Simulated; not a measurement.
# ZrS3: tests of the settings, part 2 of 2

This session on ZrS3 sets out to sweep the SCF method.

DFT PBE, scalar-relativistic, plane waves, PAW.

## Step 6: SCF method: davidson

input.yaml reads:

```yaml
crystal:
  lattice:
    - [5.1784842734, 0.0, 0.0]
    - [0.0, 3.65162466, 0.0]
    - [-1.1882176588, 0.0, 9.120816197]
  atoms:
    - { symbol: Zr, position: [0.28475845, 0.75, 0.65178673] }
    - { symbol: Zr, position: [0.71524155, 0.25, 0.34821327] }
    - { symbol: S, position: [0.87426438, 0.75, 0.17590559] }
    - { symbol: S, position: [0.12573562, 0.25, 0.82409441] }
    - { symbol: S, position: [0.23786358, 0.25, 0.44720625] }
    - { symbol: S, position: [0.76213642, 0.75, 0.55279375] }
    - { symbol: S, position: [0.52338434, 0.25, 0.82381262] }
    - { symbol: S, position: [0.47661566, 0.75, 0.17618738] }
basis:
  ecutwfc: 420
kpoints:
  mp_grid: { grid: [6, 8, 4] }
hamiltonian:
  xc: pbe
scf:
  occupations: { method: gaussian, width: 0.02 }
  eigensolver: { kind: davidson }
output:
  forces: true
  stress: true
  eigenvalues: true
```

On the command line:

```console
$ dft run input.yaml --threads 2 --pin off --max-ram 5120MiB --backend cpu --events-out ev --progress --plain --runs-dir out
```

Output:

```text
Warning: RAYON_NUM_THREADS=2 ignored (pool sized by the plan → 2); use --threads N
Engine: dft, x86_64-unknown-linux-gnu
Pseudopotentials: kind: paw
Pseudopotential: Zr, paw, valence charge 12, recommended cutoff 420 eV (normal), Zr.paw
Pseudopotential: S, paw, valence charge 6, recommended cutoff 420 eV (normal), S.paw
Functional definition: PBE
  parameter kappa = 0.804
  parameter beta = 0.06672455060314922
  exchange = pbe_x(kappa = kappa, mu = beta*pi^2/3)
  correlation = pbe_c(beta = beta)
Crystal: 8 atoms, lattice volume = 172.474 Å³
Basis set: ecut = 420 eV, 3389 PW (Γ), exchange–correlation on 72×50×128 points (8 copies of the dense FFT grid, shifted against one another)
Bands: 38, of which v1, the nominal top of the filled ones, is band 30 counted from 1 (29 counted from 0)
Symmetry: 4 space group operations
Space group: P21/m (ITA 11), of the structure as read, at distance tolerance 5.6e-5 Å
k-points: 70 of 192
Non-local potential: Zr, projectors of the file, l = 0: 3, l = 1: 2, l = 2: 2, l = 3: 2
Non-local potential: S, projectors of the file, l = 0: 2, l = 1: 2, l = 2: 2
PAW form: soft (Blöchl's): semilocal exchange-correlation on the pseudo side does not see the compensation charge
PAW one-centre angular grid: Zr, 590 points (default); XC on 64 Gauss nodes
PAW one-centre angular grid: S, 110 points (default); XC on 64 Gauss nodes
Initial density: superposition of atomic densities (neutral atoms: chi_scale 0, normalization atom), corrected by the library's trained network
Initial wavefunctions: pseudopotential atomic-orbital guess
Functional: x = pbe(κ = 0.804, μ = 0.2195149727645171), c = pbe(β = 0.06672455060314922)
SCF iter   1: F=—  HF=-13789.874840 eV  |F-HF|=—  |Δ(HF+E_count)|=         —  Δρ=4.65e-3  dr2=8.98e-2  ethr=1.77e-3  ⟨swp⟩=6.1  Hψ=11353  notcnv=0
preconditioner: auto → Resta (q_TF=auto, 2.288 Å⁻¹)  ε∞=6.0  [insulator: Δε(μ)=1.148 eV  Ē_g=8.408 eV  σ=0.020 eV  W_gap=1.00  n_scr=40 (ndim 8)  ℏωp=18.8 eV  f_vac=0.023  D(μ)=0.00/eV (n_scr^D=0)  ε∞_Penn≈6.0]
SCF iter   2: F=—  HF=-13789.867346 eV  |F-HF|=—  |Δ(HF+E_count)|=   7.49e-3  Δρ=2.28e-3  dr2=1.17e-2  ethr=1.50e-4  ⟨swp⟩=4.9  Hψ=6462  notcnv=0  defer=29
SCF iter   3: F=—  HF=-13789.869569 eV  |F-HF|=—  |Δ(HF+E_count)|=   2.22e-3  Δρ=8.86e-4  dr2=1.29e-3  ethr=1.94e-5  ⟨swp⟩=3.9  Hψ=6182  notcnv=0  defer=3
automatic band count: iteration 3 solves 35 bands in place of 38: the levels show a gap, and the empty bands left out lie too high to hold charge; the band table lists the bands solved (type scf.n_extra_bands for more)
SCF iter   4: F=—  HF=-13789.870034 eV  |F-HF|=—  |Δ(HF+E_count)|=   4.64e-4  Δρ=2.22e-4  dr2=1.37e-4  ethr=2.14e-6  ⟨swp⟩=4.0  Hψ=5867  notcnv=0
iter 5 solved again at ethr=1.93e-8 eV; its pass at ethr=2.29e-7 eV (dr2=1.16e-5 eV) is discarded
SCF iter   5: F=—  HF=-13789.870081 eV  |F-HF|=—  |Δ(HF+E_count)|=   4.74e-5  Δρ=7.79e-5  dr2=1.16e-5  ethr=1.93e-8  ⟨swp⟩=3.1  Hψ=10728  notcnv=0
SCF iter   6: F=—  HF=-13789.869929 eV  |F-HF|=—  |Δ(HF+E_count)|=   1.52e-4  Δρ=1.90e-5  dr2=8.92e-7  ethr=1.93e-8  ⟨swp⟩=3.0  Hψ=5723  notcnv=0
SCF iter   7: F=—  HF=-13789.869930 eV  |F-HF|=—  |Δ(HF+E_count)|=   9.84e-7  Δρ=5.57e-6  dr2=1.04e-7  ethr=1.49e-9  ⟨swp⟩=3.3  Hψ=5729  notcnv=0
SCF iter   8: F=-13789.869930 eV  HF=-13789.869930 eV  |F-HF|=3.02e-9  |Δ(HF+E_count)|=   1.22e-7  Δρ=1.71e-6  dr2=6.99e-9  ethr=1.73e-10  ⟨swp⟩=3.7  Hψ=6040  notcnv=0
SCF 1 converged in 8 iterations: F = -13789.869930 eV  dr2 = 6.99e-9
  Residual-converged pass: ⟨swp⟩=3.1  Hψ=6028  notcnv=0  max |occ|·‖R‖ = 6.6e-6 eV (tolerance 6.7e-6 eV)  dr2=7.96e-9  dr2_onsite=1.88e-10  max |Δocc| = 0.0e0
SCF converged after 8 iterations
Free energy (F): -13789.869930 eV
Harris-Foulkes:  -13789.869930 eV  (|F-HF|=3.02e-9)
Internal energy: -13789.869930 eV  (E = F + TS)
E sigma→0 (E₀):  -13789.869930 eV
Fermi energy:    7.537772 eV
--- Per-component energies (eV) ---
  E_band       = -324.451088
  E_kinetic    = 1308.630087
  E_local      = -3161.135296  (includes V_loc(G=0)·N_el)
  E_nonlocal   = 327.807574
  E_hartree    = 1149.267702
  E_xc         = -908.468021
  E_vxc        = -909.657913  (∫ρ·V_xc dr)
  E_paw        = -9508.451014  (= ΣΔE_a)
  E_vpaw       = -188.630832  (= ΣTr[D̂ρ^β])
  E_aug_tail   = 0.000058  (compensation charges beyond the density's cutoff)
  E_ewald      = -2997.521021
  E_smearing   = -0.000000  (= −TS)
  E_closure    = -0.000000  (closes the sum)
  Σ components = -13789.869930   (vs F -13789.869930, Δ=0.00e0)
--- Forces (eV/Å), atoms counted from 1 ---
  atom   1  Zr    -0.00258173     0.00000000    -0.05192668
  atom   2  Zr     0.00258173     0.00000000     0.05192668
  atom   3  S      0.36623338     0.00000000     0.01565524
  atom   4  S     -0.36623338     0.00000000    -0.01565524
  atom   5  S      0.00033132     0.00000000    -0.06694015
  atom   6  S     -0.00033132     0.00000000     0.06694015
  atom   7  S      0.36409722     0.00000000    -0.02772853
  atom   8  S     -0.36409722     0.00000000     0.02772853
  max |Σ_I F_I| component: 0.00e0 eV/Å
--- Stress (GPa, compression-positive) ---
        1.689047       0.000000       0.032818
        0.000000       0.387041       0.000000
        0.032818       0.000000       0.842333
  P = ⅓ Tr σ = 0.9728 GPa (9.728 kbar)
--- Band table (eV; the first three rows and the last of 70) ---
  k-point 0: bands = ["-41.6466", "-41.6436", "-19.8118", "-19.7710", "-19.6599", "-19.6496", "-19.5880", "-19.5604", "-7.9721", "-7.7454", "-5.3236", "-4.2294", "-2.9937", "-2.9703", "1.4081", "1.6865", "2.5053", "2.7440", "2.8110", "3.4789", "3.6235", "4.7126", "5.0820", "6.0000", "6.5244", "6.5309", "6.5809", "6.6514", "6.8486", "6.9530", "8.1946", "8.5785", "10.3424", "10.4273", "10.7306"]
  k-point 1: bands = ["-41.6466", "-41.6436", "-19.8117", "-19.7711", "-19.6599", "-19.6496", "-19.5880", "-19.5604", "-7.9447", "-7.7776", "-5.3157", "-4.2294", "-2.9954", "-2.9686", "1.4592", "1.6957", "2.0947", "2.8074", "3.1685", "3.4906", "3.6056", "4.7782", "5.1027", "5.8358", "6.4439", "6.5295", "6.6456", "6.6712", "6.8244", "6.9378", "8.1453", "8.6380", "10.3332", "10.4371", "10.6808"]
  k-point 2: bands = ["-41.6466", "-41.6436", "-19.8117", "-19.7711", "-19.6599", "-19.6496", "-19.5880", "-19.5604", "-7.8972", "-7.8298", "-5.3077", "-4.2294", "-2.9970", "-2.9671", "1.5664", "1.6946", "1.8263", "2.8075", "3.4007", "3.5072", "3.5829", "4.9004", "5.1238", "5.6044", "6.4278", "6.5359", "6.6376", "6.6952", "6.8005", "6.9278", "8.1129", "8.6813", "10.3228", "10.4468", "10.6490"]
  k-point 69: bands = ["-41.6343", "-41.6343", "-19.8721", "-19.8721", "-19.7418", "-19.7418", "-19.5586", "-19.5586", "-7.4339", "-7.4339", "-4.4200", "-4.4200", "-3.5058", "-3.5058", "2.0544", "2.0544", "3.3094", "3.3094", "3.7510", "3.7510", "3.9124", "3.9124", "4.1240", "4.1240", "5.1697", "5.1697", "5.5289", "5.5289", "6.0311", "6.0311", "8.9714", "8.9714", "10.2677", "10.2677", "10.4482"]
```

It took 37 s on 2 threads of AMD EPYC (Zen 3), shared host; peak memory 0.61 GiB.

This run gives -1723.7337 eV/atom at zero smearing, pressure 0.97 GPa, largest force 0.367 eV/Å and a gap of 1.15 eV on the mesh.

## Step 7: What the SCF method changes

Broyden and MSR1 are mixers and start from plain atomic densities here; direct minimisation and the Davidson eigensolver start from the program's default start, so the two pairs are not like for like.

```csv
SCF method,converged,SCF cycles,energy above the lowest (meV/atom),CPU time
broyden,yes,10,0.00,47 s
msr1,yes,9,0.00,43 s
direct-min,yes,7,0.00,3.3 min
davidson,yes,8,0.00,72 s
```

The times were taken beside other jobs on the same host; read them as orders of magnitude.

Residual dr2 (eV) at cycles 1, 3, 5 and 9:

```
SCF method        1        3        5        9
   broyden  5.0e+00  1.2e-01  1.7e-03  2.0e-07
      msr1  5.0e+00  7.9e-02  8.1e-04  2.1e-08
direct-min  9.0e-02  7.1e-03  1.5e-06     done
  davidson  9.0e-02  1.3e-03  1.2e-05     done
```

## Step 8: Results

What follows sums up all 2 parts.

| quantity | value |
| --- | --- |
| fewest cycles, SCF method | 7 with direct-min |

Cycles by SCF method: 7 for direct-min, up to 10 for broyden. Cycles differ in cost: the least time, 43 s, goes to msr1, and the two pairs had different starts. The converged energies agree, as they must where the state is the same. The listed cell is far from this method's equilibrium (1.0 GPa, forces up to 0.37 eV/Å), so its values are not those of the relaxed crystal.
